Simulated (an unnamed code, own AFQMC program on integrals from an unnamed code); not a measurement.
# VCO+ (singlet): AFQMC on the coupled-cluster ladder at angle V1–C2–O3 = 69.3°, def2-SVP

How near does AFQMC come to the top of the ladder for VCO+ (singlet)?

The runs use the unnamed code, Gaussian basis, and an in-house AFQMC program on its integrals; all values are calculated; def2-SVP, frozen cores.

Plan: CCSD(T) on RHF; CCSDT(Q) on RHF; PBE (unrestricted); r2SCAN (unrestricted); PBE0 (unrestricted); B3LYP (unrestricted); wB97M-V (unrestricted); B2PLYP (unrestricted); Phaseless AFQMC, CISD trial on RHF; Phaseless AFQMC, single-determinant trial on RHF; Free-projection AFQMC, CISD trial on RHF; UHF; Phaseless AFQMC, CISD trial on UHF; Free-projection AFQMC, CISD trial on UHF.

7 further runs of the same task are left out: 1 for a known fault of the program, 6 that didn't finish.

## 1. What is computed

The geometry derives from a PBE0/def2-TZVP stationary point (not a proven minimum). One angle is set to the value named; bond lengths are kept.

3 atoms, charge 1, spin multiplicity 1.

Atoms are counted from 1 here; the program's logs count them from 0.

Bond lengths: V1–C2 1.931 Å, V1–O3 1.862 Å, C2–O3 1.132 Å. Angles: C2–V1–O3 34.7°, V1–C2–O3 69.3°, V1–O3–C2 76.0°.

## 2. CCSD(T) on RHF

Input file in.yaml:

```yaml
crystal:
  periodic: [false, false, false]
  atoms:
    - {symbol: V, position_ang: [0.375035, 0.000000, 0.520010]}
    - {symbol: C, position_ang: [-1.213895, 0.000000, -0.578167]}
    - {symbol: O, position_ang: [-0.282831, 0.000000, -1.221665]}
basis:
  gaussian: {orbitals: def2-SVP}
total_charge: 1
magnetization: {spin_polarized: false}
correlation: {method: ccsd_t, electrons: outside_noble_gas, hamiltonian_folder: ham}
```

On the command line:

```console
$ dft run in.yaml --threads 1 --pin off --events-out ev --progress --plain --max-ram 16896MiB --backend cuda --devices 0, --max-vram 18GiB
```

Standard output, cut to the lines that bear on the results:

```text
Functional definition: HF
  name "HF"
  cite "Fock, Z. Phys. 61, 126 (1930) doi:10.1007/BF01340294"
  parent pbe
[...]
623 factors; integrals over basis functions are off by at most 9.9e-4 eV
[...]
mean field -28708.24762723 eV, -1055.0086411517 hartree, gradient 2.2e-6 eV, S^2 0.000000; 15 other end points of the search recorded, 0 dependent functions left out; unrestricted orbitals would lower it
[...]
determinant -28708.24762723 eV, -1055.0086411517 hartree, with singles and doubles -28718.77188717 eV, -1055.3954005709 hartree
determinant -28708.14282126 eV, -1055.0047896032 hartree, with singles and doubles -28718.67691701 eV, -1055.3919104816 hartree
determinant -28708.13979659 eV, -1055.0046784486 hartree, with singles and doubles -28718.70616475 eV, -1055.3929853165 hartree
determinant -28706.51248181 eV, -1054.9448757336 hartree, with singles and doubles -28716.91484953 eV, -1055.3271556964 hartree
determinant -28706.26630476 eV, -1054.9358288938 hartree, with singles and doubles -28716.69290086 eV, -1055.3189992332 hartree
determinant -28705.91687821 eV, -1054.9229877051 hartree, with singles and doubles -28716.54371851 eV, -1055.3135168829 hartree
determinant -28708.24762723 eV, -1055.0086411517 hartree, with singles and doubles -28718.79187358 eV, -1055.3961350578 hartree
determinant -28708.14282126 eV, -1055.0047896032 hartree, with singles and doubles -28718.72479589 eV, -1055.3936699983 hartree
determinant -28708.13979659 eV, -1055.0046784486 hartree, with singles and doubles -28718.76543416 eV, -1055.3951634271 hartree
[...]
unrestricted determinant -28709.64846938 eV, -1055.0601211511 hartree, S^2 1.9365
11 core orbitals not correlated: weight in the atoms' cores, before any rotation towards them, 0.984 or more for the frozen orbitals, at most 0.014 for the correlated occupied ones
reference -28708.13979659 eV, -1055.0046784486 hartree; 7, 7 occupied and 41, 41 virtual orbitals, 623 factors
second order -9.96902835 eV of doubles, -0.00000000 eV of singles
cycle   1  -10.62563973 eV  change   -2.2e-6 eV  update   6.2e-6
perturbative correction -0.57652624 eV, -0.0211869487 hartree
Total energy: -28719.34196257 eV, -1055.4163504552 hartree
```

Wall time 13 s (1 × NVIDIA H100 80GB HBM3 with 1 thread of AMD EPYC 7R13 (Zen 3), shared host); peak host memory 0.8 GiB.

From the report: correlation -11.2022 eV; T1 0.072; largest double amplitude 0.12.

This run also writes the integrals to the folder ham.

## 3. CCSDT(Q) on RHF

Edit in.yaml of step 2 so:

```diff
@@ -10,2 +10,2 @@
 magnetization: {spin_polarized: false}
-correlation: {method: ccsd_t, electrons: outside_noble_gas, hamiltonian_folder: ham}
+correlation: {method: ccsdt_q, electrons: outside_noble_gas}
```

Launched as before.

Standard output, cut to the lines that bear on the results:

```text
Functional definition: HF
  name "HF"
  cite "Fock, Z. Phys. 61, 126 (1930) doi:10.1007/BF01340294"
  parent pbe
[...]
1159 factors; integrals over basis functions are off by at most 1.5e-7 eV
[...]
mean field -28708.24771452 eV, -1055.0086443595 hartree, gradient 2.1e-6 eV, S^2 0.000000; 15 other end points of the search recorded, 0 dependent functions left out; unrestricted orbitals would lower it
[...]
determinant -28708.24771452 eV, -1055.0086443595 hartree, with singles and doubles -28718.77198903 eV, -1055.3954043140 hartree
determinant -28708.14291227 eV, -1055.0047929478 hartree, with singles and doubles -28718.67701999 eV, -1055.3919142660 hartree
determinant -28708.13988154 eV, -1055.0046815704 hartree, with singles and doubles -28718.70626132 eV, -1055.3929888653 hartree
[...]
determinant -28708.24771452 eV, -1055.0086443595 hartree, with singles and doubles -28718.79197544 eV, -1055.3961388012 hartree
determinant -28708.14291227 eV, -1055.0047929478 hartree, with singles and doubles -28718.72488479 eV, -1055.3936732650 hartree
determinant -28708.13988154 eV, -1055.0046815704 hartree, with singles and doubles -28718.76553047 eV, -1055.3951669664 hartree
[...]
unrestricted determinant -28709.64856034 eV, -1055.0601244939 hartree, S^2 1.9365
11 core orbitals not correlated: weight in the atoms' cores, before any rotation towards them, 0.984 or more for the frozen orbitals, at most 0.014 for the correlated occupied ones
reference -28708.13988154 eV, -1055.0046815704 hartree; 7, 7 occupied and 41, 41 virtual orbitals, 1159 factors
second order -9.96906478 eV of doubles, -0.00000000 eV of singles
cycle   1  -9.84548523 eV  change    1.2e-1 eV  update   1.5e-1
[...]
cycle  26  -11.28469094 eV  change   -1.4e-7 eV  update   1.8e-7
perturbative correction -0.11329219 eV, -0.0041634111 hartree
Total energy: -28719.53786466 eV, -1055.4235497245 hartree
```

Run time: 14 s. Hardware: 1 × NVIDIA H100 80GB HBM3 with 1 thread of AMD EPYC 7R13 (Zen 3), shared host; peak host memory 0.83 GiB.

From the report: correlation -11.3980 eV; T1 0.098; largest double amplitude 0.15.

## 4. PBE (unrestricted)

Edit in.yaml of step 3 so:

```diff
@@ -9,3 +9,4 @@
 total_charge: 1
-magnetization: {spin_polarized: false}
-correlation: {method: ccsdt_q, electrons: outside_noble_gas}
+magnetization: {spin_polarized: true, initial_magnetization: 0}
+hamiltonian: {xc: {name: PBE}}
+output: {orbitals: {seedname: orbitals}}
```

On the command line:

```console
$ dft run in.yaml --threads 1 --pin off --events-out ev --progress --plain --max-ram 5632MiB --backend cpu
```

Standard output, cut to the lines that bear on the results:

```text
Functional definition: PBE
  name "PBE"
  cite "Perdew, Burke & Ernzerhof, Phys. Rev. Lett. 77, 3865 (1996) doi:10.1103/PhysRevLett.77.3865"
  parent pbe
[...]
683 factors; their error is unknown
[...]
mean field -28745.03861329 eV, -1056.3606849516 hartree, gradient 6.3e-6 eV, S^2 1.471844; 27 other end points of the search recorded, 0 dependent functions left out
reference -28745.03866875 eV, -1056.3606869897 hartree; 18, 18 occupied and 41, 41 virtual orbitals, 683 factors
Total energy: -28745.03866875 eV, -1056.3606869897 hartree
```

Run time: 53 s. Hardware: 1 thread of AMD EPYC 7R13 (Zen 3), shared host; peak memory 0.74 GiB.

From the report: ⟨S²⟩ of the determinant 1.472 (pure singlet: 0.00). The determinant is far from a pure spin state, so its energy mixes those of several spin states (harmless only where they are near-degenerate, as at dissociation).

## 5. r2SCAN (unrestricted)

Edit in.yaml of step 4 so:

```diff
@@ -10,3 +10,2 @@
 magnetization: {spin_polarized: true, initial_magnetization: 0}
-hamiltonian: {xc: {name: PBE}}
-output: {orbitals: {seedname: orbitals}}
+hamiltonian: {xc: {name: r2SCAN}}
```

The command is unchanged.

Standard output, cut to the lines that bear on the results:

```text
Functional definition: r2SCAN
  name "r2SCAN"
  cite "Furness, Kaplan, Ning, Perdew & Sun, J. Phys. Chem. Lett. 11, 8208 (2020) doi:10.1021/acs.jpclett.0c02405"
  cite "Furness, Kaplan, Ning, Perdew & Sun, J. Phys. Chem. Lett. 11, 9248 (2020) doi:10.1021/acs.jpclett.0c03077"
  parent r2scan
[...]
683 factors; their error is unknown
[...]
mean field -28752.31883278 eV, -1056.6282280830 hartree, gradient 2.8e-6 eV, S^2 1.575951; 8 other end points of the search recorded, 0 dependent functions left out
reference -28752.31885283 eV, -1056.6282288198 hartree; 18, 18 occupied and 41, 41 virtual orbitals, 683 factors
Total energy: -28752.31885283 eV, -1056.6282288198 hartree
```

Run time: 61 s. Hardware: 1 thread of AMD EPYC 7R13 (Zen 3), shared host; peak memory 1.5 GiB.

From the report: ⟨S²⟩ of the determinant 1.576 (pure singlet: 0.00). The determinant is far from a pure spin state, so its energy mixes those of several spin states (harmless only where they are near-degenerate, as at dissociation).

## 6. PBE0 (unrestricted)

Edit in.yaml of step 5 so:

```diff
@@ -10,2 +10,3 @@
 magnetization: {spin_polarized: true, initial_magnetization: 0}
-hamiltonian: {xc: {name: r2SCAN}}
+hamiltonian: {xc: {name: PBE0}}
+output: {orbitals: {seedname: orbitals}}
```

Launched as before.

Standard output, cut to the lines that bear on the results:

```text
Functional definition: PBE0
  name "PBE0"
  cite "Adamo & Barone, J. Chem. Phys. 110, 6158 (1999) doi:10.1063/1.478522"
  cite "Perdew, Burke & Ernzerhof, Phys. Rev. Lett. 77, 3865 (1996) doi:10.1103/PhysRevLett.77.3865"
  parent pbe
[...]
623 factors; integrals over basis functions are off by at most 9.9e-4 eV
[...]
mean field -28745.48326558 eV, -1056.3770256218 hartree, gradient 2.3e-6 eV, S^2 1.500639; 15 other end points of the search recorded, 0 dependent functions left out
reference -28745.48330493 eV, -1056.3770270676 hartree; 18, 18 occupied and 41, 41 virtual orbitals, 623 factors
Total energy: -28745.48330493 eV, -1056.3770270676 hartree
```

Run time: 32 s. Hardware: 1 thread of AMD EPYC 7R13 (Zen 3), shared host; peak memory 1.5 GiB.

From the report: ⟨S²⟩ of the determinant 1.501 (pure singlet: 0.00). The determinant is far from a pure spin state, so its energy mixes those of several spin states (harmless only where they are near-degenerate, as at dissociation).

## 7. B3LYP (unrestricted)

Edit in.yaml of step 6 so:

```diff
@@ -10,3 +10,2 @@
 magnetization: {spin_polarized: true, initial_magnetization: 0}
-hamiltonian: {xc: {name: PBE0}}
-output: {orbitals: {seedname: orbitals}}
+hamiltonian: {xc: {name: B3LYP}}
```

Launched as before.

Standard output, cut to the lines that bear on the results:

```text
Functional definition: B3LYP
  name "B3LYP"
  cite "Stephens, Devlin, Chabalowski & Frisch, J. Phys. Chem. 98, 11623 (1994) doi:10.1021/j100096a001"
  cite "Becke, Phys. Rev. A 38, 3098 (1988) doi:10.1103/PhysRevA.38.3098"
  cite "Lee, Yang & Parr, Phys. Rev. B 37, 785 (1988) doi:10.1103/PhysRevB.37.785"
  cite "Vosko, Wilk & Nusair, Can. J. Phys. 58, 1200 (1980) doi:10.1139/p80-159"
[...]
623 factors; integrals over basis functions are off by at most 9.9e-4 eV
[...]
mean field -28755.02603058 eV, -1056.7277157669 hartree, gradient 1.5e-6 eV, S^2 1.465935; 16 other end points of the search recorded, 0 dependent functions left out
reference -28755.02625455 eV, -1056.7277239978 hartree; 18, 18 occupied and 41, 41 virtual orbitals, 623 factors
Total energy: -28755.02625455 eV, -1056.7277239978 hartree
```

Wall time 42 s (1 thread of AMD EPYC 7R13 (Zen 3), shared host); peak memory 1.5 GiB.

From the report: ⟨S²⟩ of the determinant 1.466 (pure singlet: 0.00). The determinant is far from a pure spin state, so its energy mixes those of several spin states (harmless only where they are near-degenerate, as at dissociation).

## 8. wB97M-V (unrestricted)

Edit in.yaml of step 7 so:

```diff
@@ -10,2 +10,3 @@
 magnetization: {spin_polarized: true, initial_magnetization: 0}
-hamiltonian: {xc: {name: B3LYP}}
+hamiltonian: {xc: {name: wB97M-V}}
+output: {orbitals: {seedname: orbitals}}
```

The command is unchanged.

Standard output, cut to the lines that bear on the results:

```text
Functional definition: wB97M-V
  name "wB97M-V"
  cite "Mardirossian & Head-Gordon, J. Chem. Phys. 144, 214110 (2016) doi:10.1063/1.4952647"
  cite "Becke, J. Chem. Phys. 107, 8554 (1997) doi:10.1063/1.475007"
  cite "Vydrov & Van Voorhis, J. Chem. Phys. 133, 244103 (2010) doi:10.1063/1.3521275"
  # Of w^i u^j: cxij and so on, Table III.
[...]
  gx(w, u) = 1 - cx + cx01*u + cx10*w
  gss(w, u) = css00 + css04*u^4 + css10*w + css20*w^2 + css43*w^4*u^3
  gos(w, u) = cos00 + cos10*w + (cos20 + cos21*u)*w^2 + (cos60 + cos61*u)*w^6
[...]
      + integral(e_c_pw_mod_opposite_spin*gos(b97_w_opposite, b97_u_opposite)) + vv10(b, c)
623 factors; integrals over basis functions are off by at most 9.9e-4 eV
112 factors; integrals over basis functions are off by at most 2.1e-4 eV
[...]
mean field -28752.10744504 eV, -1056.6204597270 hartree, gradient 4.3e-6 eV, S^2 1.160899; 8 other end points of the search recorded, 0 dependent functions left out
reference -28752.10750601 eV, -1056.6204619675 hartree; 18, 18 occupied and 41, 41 virtual orbitals, 623 factors
Total energy: -28752.10750601 eV, -1056.6204619675 hartree
```

It took 1.7 min on 1 thread of AMD EPYC 7R13 (Zen 3), shared host; peak memory 1.5 GiB.

From the report: ⟨S²⟩ of the determinant 1.161 (pure singlet: 0.00). The determinant is far from a pure spin state, so its energy mixes those of several spin states (harmless only where they are near-degenerate, as at dissociation).

## 9. B2PLYP (unrestricted)

Edit in.yaml of step 8 so:

```diff
@@ -10,3 +10,3 @@
 magnetization: {spin_polarized: true, initial_magnetization: 0}
-hamiltonian: {xc: {name: wB97M-V}}
-output: {orbitals: {seedname: orbitals}}
+hamiltonian: {xc: {name: B2PLYP}}
+correlation: {electrons: outside_noble_gas}
```

Launched as before.

Standard output, cut to the lines that bear on the results:

```text
Functional definition: B2PLYP
  name "B2PLYP"
  cite "Grimme, J. Chem. Phys. 124, 034108 (2006) doi:10.1063/1.2148954"
  cite "Becke, Phys. Rev. A 38, 3098 (1988) doi:10.1103/PhysRevA.38.3098"
  cite "Lee, Yang & Parr, Phys. Rev. B 37, 785 (1988) doi:10.1103/PhysRevB.37.785"
[...]
623 factors; integrals over basis functions are off by at most 9.9e-4 eV
[...]
mean field -28741.15148704 eV, -1056.2178356966 hartree, gradient 5.1e-8 eV, S^2 1.582459; 17 other end points of the search recorded, 0 dependent functions left out
11 core orbitals not correlated: weight in the atoms' cores, before any rotation towards them, 0.990 or more for the frozen orbitals, at most 0.011 for the correlated occupied ones
reference -28741.15161860 eV, -1056.2178405311 hartree; 7, 7 occupied and 41, 41 virtual orbitals, 623 factors
second order -12.27022575 eV of doubles, -0.00000000 eV of singles
Total energy: -28744.46457955 eV, -1056.3395896005 hartree
```

Run time: 69 s. Hardware: 1 thread of AMD EPYC 7R13 (Zen 3), shared host; peak memory 1.5 GiB.

From the report: ⟨S²⟩ of the determinant 1.582 (pure singlet: 0.00). The determinant is far from a pure spin state, so its energy mixes those of several spin states (harmless only where they are near-degenerate, as at dissociation).

## 10. Phaseless AFQMC, CISD trial on RHF

It reads the integrals that the CCSD(T) run on this determinant wrote.

On the command line:

```console
$ afqmc ham --method phaseless --trial cisd --walkers 4000 --populations 20 --least-time 60 --time-step 0.005 --steps-per-block 50 --equilibration-blocks 40 --max-blocks 4000 --target-error 0.00022 --factor-cut 1e-05 --seed 6462 --release-times 0.24,0.6,1.2,1.8,2.6 --release-step 0.04 --release-every 3 --taylor-order 6
```

Standard output:

```text
orbitals 48  electrons 7 7  factors 434 of 623
reference energy -1055.00467845 Eh
CCSD correlation -0.39048521 Eh in 63 cycles, weight of the determinant in the CISD state 0.7262
energy of the start -1055.395167 Eh
 block  time / (1/Eh)  mean weight  energy / Eh
     1     0.250  1.0000  -1055.390679
     2     0.500  1.0004  -1055.396782
     3     0.750  0.9999  -1055.400077
     4     1.000  0.9998  -1055.403240
     5     1.250  0.9997  -1055.406039
     6     1.500  0.9999  -1055.410462
     7     1.750  0.9998  -1055.409490
     8     2.000  1.0005  -1055.412932
     9     2.250  0.9998  -1055.413983
    10     2.500  1.0003  -1055.415136
    15     3.750  1.0001  -1055.416604
    22     5.500  0.9998  -1055.418500
    29     7.250  1.0001  -1055.418632
    36     9.000  0.9996  -1055.419402
    43    10.750  1.0002  -1055.417778
    50    12.500  1.0001  -1055.421034
    57    14.250  0.9999  -1055.418210
    64    16.000  0.9999  -1055.418142
    71    17.750  0.9998  -1055.422558
    78    19.500  1.0003  -1055.421744
    85    21.250  1.0000  -1055.420384
    92    23.000  0.9995  -1055.421972
    99    24.750  1.0001  -1055.420062
   106    26.500  1.0000  -1055.422215
   113    28.250  1.0000  -1055.425099
   120    30.000  0.9997  -1055.420640
   127    31.750  1.0004  -1055.418993
   134    33.500  1.0004  -1055.420458
   141    35.250  1.0000  -1055.423047
   148    37.000  1.0004  -1055.426143
   155    38.750  0.9998  -1055.417009
   162    40.500  0.9999  -1055.414193
   169    42.250  0.9998  -1055.422707
   176    44.000  1.0002  -1055.422264
   183    45.750  1.0004  -1055.421415
   190    47.500  0.9999  -1055.421384
   197    49.250  1.0001  -1055.421116
   204    51.000  0.9999  -1055.422702
   211    52.750  0.9998  -1055.420501
   218    54.500  1.0003  -1055.419654
   225    56.250  0.9999  -1055.419783
   232    58.000  0.9995  -1055.420825
   239    59.750  1.0002  -1055.418947
   246    61.500  0.9998  -1055.422739
   253    63.250  1.0005  -1055.423760
   260    65.000  0.9999  -1055.423729
   267    66.750  1.0001  -1055.418950
   274    68.500  1.0007  -1055.418747
   281    70.250  0.9999  -1055.419033
   288    72.000  0.9996  -1055.419171
   295    73.750  1.0001  -1055.417901
error from the spread of 20 populations
released: time / (1/Eh)  energy / Eh  error  mean overlap
  0.24  -1055.421266  0.000335  0.9989
  0.60  -1055.422006  0.000368  0.9981
  1.20  -1055.422453  0.000449  0.9958
  1.80  -1055.422287  0.000674  0.9987
  2.60  -1055.422949  0.001216  0.9859
energy -1055.421067 +/- 0.000262 Eh
```

Energy -28719.4703 ± 0.0071 eV. Caveats: constraint bias not in the error.

## 11. Phaseless AFQMC, single-determinant trial on RHF

It reads the integrals that the CCSD(T) run on this determinant wrote.

On the command line:

```console
$ afqmc ham --method phaseless --trial hf --walkers 4000 --populations 20 --least-time 40 --time-step 0.005 --steps-per-block 20 --equilibration-blocks 160 --max-blocks 4000 --target-error 0.0011 --factor-cut 1e-05 --seed 4452 --taylor-order 6
```

Standard output:

```text
orbitals 48  electrons 7 7  factors 434 of 623
reference energy -1055.00467845 Eh
CCSD correlation -0.39048521 Eh in 63 cycles, weight of the determinant in the CISD state 0.7262
energy of the start -1055.004679 Eh
 block  time / (1/Eh)  mean weight  energy / Eh
     1     0.100  1.0026  -1055.113519
     2     0.200  1.0024  -1055.184811
     3     0.300  1.0030  -1055.234767
     4     0.400  1.0034  -1055.271181
     5     0.500  1.0024  -1055.293471
     6     0.600  1.0016  -1055.311564
     7     0.700  1.0010  -1055.328027
     8     0.800  1.0011  -1055.336976
     9     0.900  1.0008  -1055.345998
    10     1.000  1.0008  -1055.352688
    15     1.500  1.0000  -1055.376987
    22     2.200  0.9999  -1055.388995
    29     2.900  1.0000  -1055.397001
    36     3.600  1.0004  -1055.409012
    43     4.300  1.0001  -1055.421254
    50     5.000  0.9995  -1055.413767
    57     5.700  0.9997  -1055.419426
    64     6.400  1.0004  -1055.420907
    71     7.100  1.0002  -1055.413580
    78     7.800  1.0002  -1055.419244
    85     8.500  0.9997  -1055.427709
    92     9.200  0.9994  -1055.412082
    99     9.900  1.0000  -1055.417959
   106    10.600  0.9998  -1055.411250
   113    11.300  0.9997  -1055.410621
   120    12.000  0.9997  -1055.413999
   127    12.700  1.0004  -1055.426279
   134    13.400  1.0004  -1055.431920
   141    14.100  1.0002  -1055.421174
   148    14.800  1.0002  -1055.430701
   155    15.500  1.0001  -1055.419166
   162    16.200  0.9997  -1055.424688
   169    16.900  0.9998  -1055.412470
   176    17.600  0.9995  -1055.423181
   183    18.300  1.0001  -1055.430031
   190    19.000  1.0002  -1055.422436
   197    19.700  1.0001  -1055.425643
   204    20.400  0.9992  -1055.426276
   211    21.100  1.0004  -1055.415453
   218    21.800  1.0003  -1055.418215
   225    22.500  0.9998  -1055.431628
   232    23.200  1.0000  -1055.429342
   239    23.900  1.0004  -1055.431899
   246    24.600  1.0001  -1055.437912
   253    25.300  1.0000  -1055.423060
   260    26.000  0.9996  -1055.402347
   267    26.700  0.9999  -1055.415162
   274    27.400  0.9996  -1055.425906
   281    28.100  0.9997  -1055.422895
   288    28.800  0.9999  -1055.426648
   295    29.500  0.9997  -1055.422596
   302    30.200  0.9995  -1055.426397
   309    30.900  0.9997  -1055.420487
error from the spread of 20 populations
energy -1055.423135 +/- 0.001063 Eh
```

Energy -28719.5266 ± 0.0289 eV. Caveats: constraint bias not in the error.

(Continued in part 2 of 2.)
